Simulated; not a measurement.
# Th: response to strain

Aim: deform Th (equal xy, yz and zx engineering shear strains of -3 %) and compute stress, forces and field gradients with LAPW, PAW and all-electron datasets made for the crystal.

Method: DFT PBE, scalar-relativistic.

## 1. The system as given

The structure is cubic, space group Im-3m (No. 229). The conventional cell has a = 4.110 Å, b = 4.110 Å, c = 4.110 Å, α = 90.00°, β = 90.00°, γ = 90.00°. Th (site symmetry m-3m) is surrounded by 8 Th at 3.56 Å.

Coordinates:

```
Th
1.0
    -2.05500    2.05500    2.05500
     2.05500   -2.05500    2.05500
     2.05500    2.05500   -2.05500
Th
1
Cartesian
  0.0000 0.0000 0.0000
```

## 2. After the deformation

Space group Im-3m before, R-3m after.

## 3. Full-potential LAPW

Contents of input.yaml:

```yaml
crystal:
  lattice:
    - [-2.11665, 2.055, 2.055]
    - [2.055, -2.11665, 2.055]
    - [2.055, 2.055, -2.11665]
  atoms:
    - { symbol: Th, position: [0.0, 0.0, 0.0] }
kpoints:
  mp_grid: { grid: [13, 13, 13] }
scf:
  occupations: { method: fermi_dirac, width: 0.03 }
hamiltonian:
  xc: pbe
  pseudopotentials: { kind: all_electron, lapw: { basis_error: 0.0005 } }
output:
  forces: true
  stress: true
  eigenvalues: true
```

Standard output, shortened:

```text
LAPW: plane waves up to 6.301 Å⁻¹, error target 5.0e-4 eV per atom; small_component_spin mean_spin; Th in spheres of 1.726 Å, 30 of its electrons in bands, Dirac shells []
[...]
Pseudopotentials: kind: all_electron
Pseudopotential: Th, LAPW, valence charge 30, Koelling and Harmon's equation, gaussian nucleus
Functional definition: PBE
[...]
Crystal: 1 atoms, lattice volume = 34.690 Å³
Basis set: ecut = 151.28219164510816 eV, 141 PW (Γ), exchange–correlation at level 2
Bands: 19, of which v1, the nominal top of the filled ones, is band 15 counted from 1 (14 counted from 0)
Symmetry: 12 space group operations
Space group: R-3m (ITA 166), of the structure as read, at distance tolerance 3.3e-5 Å
k-points: 231 of 2197
[...]
SCF iter   1: F=—  HF=-719302.614493 eV  |F-HF|=—  |Δ(HF+E_count)|=         —  Δρ=5.51e-3  dr2=1.32e-2  ethr=4.37e-5  ⟨swp⟩=3.3  Hψ=29899  notcnv=0
[...]
SCF iter   8: F=-719302.614262 eV  HF=-719302.614262 eV  |F-HF|=3.73e-9  |Δ(HF+E_count)|=   2.58e-8  Δρ=5.51e-6  dr2=1.33e-8  ethr=7.01e-10  ⟨swp⟩=2.0  Hψ=14171  notcnv=0
[...]
SCF converged after 8 iterations
Free energy (F): -719302.614262 eV
[...]
E sigma→0 (E₀):  -719302.611383 eV
Entropy (-TS):   -0.005758 eV (-5.758 meV/atom)
Fermi energy:    19.345151 eV
[...]
--- Forces (eV/Å), atoms counted from 1 ---
  atom   1  Th    -0.00000000     0.00000000     0.00000000
[...]
--- Stress (GPa, compression-positive) ---
       -3.487693       0.935178       0.935178
        0.935178      -3.487693       0.935178
        0.935178       0.935178      -3.487693
  P = ⅓ Tr σ = -3.4877 GPa (-34.877 kbar)
--- Band table (eV; the first three rows and the last of 231) ---
  k-point 0: bands = ["-256.4320", "-164.2163", "-164.2134", "-164.2134", "-64.7901", "-64.7901", "-64.7861", "-64.7832", "-64.7832", "-20.2783", "2.7281", "2.7281", "2.9115", "14.7047", "20.2231", "20.4299", "20.4442", "20.4442", "20.7845"]
[...]
```

Run time: 17 s. Hardware: 1 thread, shared host.

This run gives: pressure -3.49 GPa; no gap.

## 4. PAW with frozen cores

input.yaml: that of step 3 with these lines changed.

```diff
@@ -13,3 +13,3 @@
   xc: pbe
-  pseudopotentials: { kind: all_electron, lapw: { basis_error: 0.0005 } }
+  pseudopotentials: { kind: paw }
 output:
@@ -18 +18,2 @@
   eigenvalues: true
+  efg: { contact_densities: true }
```

Standard output, shortened:

```text
Th: output.efg is read without spin–orbit coupling, which moves field gradients at and beside such atoms by some per cent and up to a factor of two; PAW files take it under magnetization.noncollinear and magnetization.spin_orbit
[...]
Pseudopotentials: kind: paw
Pseudopotential: Th, paw, valence charge 12, recommended cutoff 420 eV (normal)
Functional definition: PBE
[...]
Crystal: 1 atoms, lattice volume = 34.690 Å³
Basis set: ecut = 420 eV, 669 PW (Γ), exchange–correlation on 50×50×50 points (8 copies of the dense FFT grid, shifted against one another)
Bands: 10, of which v1, the nominal top of the filled ones, is band 6 counted from 1 (5 counted from 0)
Symmetry: 12 space group operations
Space group: R-3m (ITA 166), of the structure as read, at distance tolerance 3.3e-5 Å
k-points: 231 of 2197
[...]
SCF converged after 6 iterations
Free energy (F): -13233.484626 eV
[...]
E sigma→0 (E₀):  -13233.481735 eV
Entropy (-TS):   -0.005781 eV (-5.781 meV/atom)
Fermi energy:    14.354579 eV
[...]
--- Forces (eV/Å), atoms counted from 1 ---
  atom   1  Th     0.00000000     0.00000000     0.00000000
[...]
--- Stress (GPa, compression-positive) ---
       -3.544702       0.933619       0.933619
        0.933619      -3.544702       0.933619
        0.933619       0.933619      -3.544702
  P = ⅓ Tr σ = -3.5447 GPa (-35.447 kbar)
--- PAW observables at the nuclei: V_zz in 10²¹ V/m², potentials from the cell's mean, atoms counted from 1 ---
  atom   1  Th V_zz =    +9.941314   η = 0.0000   by run symmetry: allowed
            electrostatic potential = -20420.371489 V   contact ρ = 31075015.392356 e/Å³
--- Band table (eV; the first three rows and the last of 231) ---
  k-point 0: bands = ["-25.2802", "-2.2666", "-2.2666", "-2.0836", "9.7161", "15.2367", "15.4289", "15.4428", "15.4428", "15.7985"]
[...]
```

Run time: 5.3 s. Hardware: 1 thread, shared host.

In short: pressure -3.54 GPa; no gap; Vzz Th 9.94 (η = 0.00) (10²¹ V/m²).

## 5. Datasets made for this crystal

input.yaml: that of step 4 with these lines changed.

```diff
@@ -13,3 +13,3 @@
   xc: pbe
-  pseudopotentials: { kind: paw }
+  pseudopotentials: { kind: all_electron, datasets: crystal }
 output:
```

Standard output, shortened:

```text
[...]
band count auto-derived: 18 (N_el = 12.0; filled up to band 6; 10 by the electrons, moments and atoms)
Th: output.efg is read without spin–orbit coupling, which moves field gradients at and beside such atoms by some per cent and up to a factor of two; PAW files take it under magnetization.noncollinear and magnetization.spin_orbit
[...]
Pseudopotentials: kind: all_electron
Pseudopotential: Th, paw, valence charge 12, recommended cutoff 280 eV (normal), Koelling and Harmon's equation, gaussian nucleus
Functional definition: PBE
[...]
Crystal: 1 atoms, lattice volume = 34.690 Å³
Basis set: ecut = 280 eV, 375 PW (Γ), exchange–correlation on 40×40×40 points (8 copies of the dense FFT grid, shifted against one another)
Bands: 18, of which v1, the nominal top of the filled ones, is band 6 counted from 1 (5 counted from 0)
Symmetry: 12 space group operations
[...]
Fermi energy:    19.345114 eV
[...]
  The terms above E_closure are by the made datasets' own strengths, without shells solved beside the bands.
--- Forces (eV/Å), atoms counted from 1 ---
  atom   1  Th     0.00000000    -0.00000000     0.00000000
[...]
--- Stress (GPa, compression-positive) ---
       -3.488846       0.934891       0.934891
        0.934891      -3.488846       0.934891
        0.934891       0.934891      -3.488846
  P = ⅓ Tr σ = -3.4888 GPa (-34.888 kbar)
--- PAW observables at the nuclei: V_zz in 10²¹ V/m², potentials from the cell's mean, atoms counted from 1 ---
  atom   1  Th V_zz =    +9.789011   η = 0.0000   by run symmetry: allowed
            electrostatic potential = -20420.652508 V   contact ρ = 31047477.069707 e/Å³
--- Band table (eV; the first three rows and the last of 231) ---
  k-point 0: bands = ["-20.2781", "2.7282", "2.7282", "2.9116", "14.7047", "20.2230", "20.4294", "20.4439", "20.4439", "20.7846", "20.7846", "22.2228", "22.2228", "22.2743", "22.7641", "23.4616"]
[...]
```

It took 19 s on 1 thread, shared host.

Read from it: pressure -3.49 GPa; no gap; Vzz Th 9.79 (η = 0.00) (10²¹ V/m²).

## 6. Stress and forces compared

Stress (GPa, compression positive):

```
          method     xx     yy     zz    yz    xz    xy
            LAPW  -3.49  -3.49  -3.49  0.94  0.94  0.94
             PAW  -3.54  -3.54  -3.54  0.93  0.93  0.93
crystal datasets  -3.49  -3.49  -3.49  0.93  0.93  0.93
```

| method | pressure (GPa) | Vzz Th (10²¹ V/m²) | SCF cycles, all passes | time |
| --- | --- | --- | --- | --- |
| LAPW | -3.49 | – | 8 | 17 s |
| PAW | -3.54 | 9.94 | 6 | 5.3 s |
| crystal datasets | -3.49 | 9.79 | 9 | 19 s |

## 7. What came out

| quantity | value |
| --- | --- |
| pressure | LAPW -3.49, PAW -3.54, crystal datasets -3.49 GPa |
| largest shear or deviatoric stress (LAPW) | 0.94 GPa |

In words: The largest part of the stress beyond the pressure is 0.94 GPa in size. No run of the undeformed cell stands beside it, so the pressure holds what the given cell had before the change. PAW: stress within 0.06 GPa of LAPW. Crystal datasets: stress within 0.01 GPa of LAPW. Spin-orbit coupling is left out, though the cell holds Th; in elements this heavy it can shift bands and gaps by tenths of an eV.
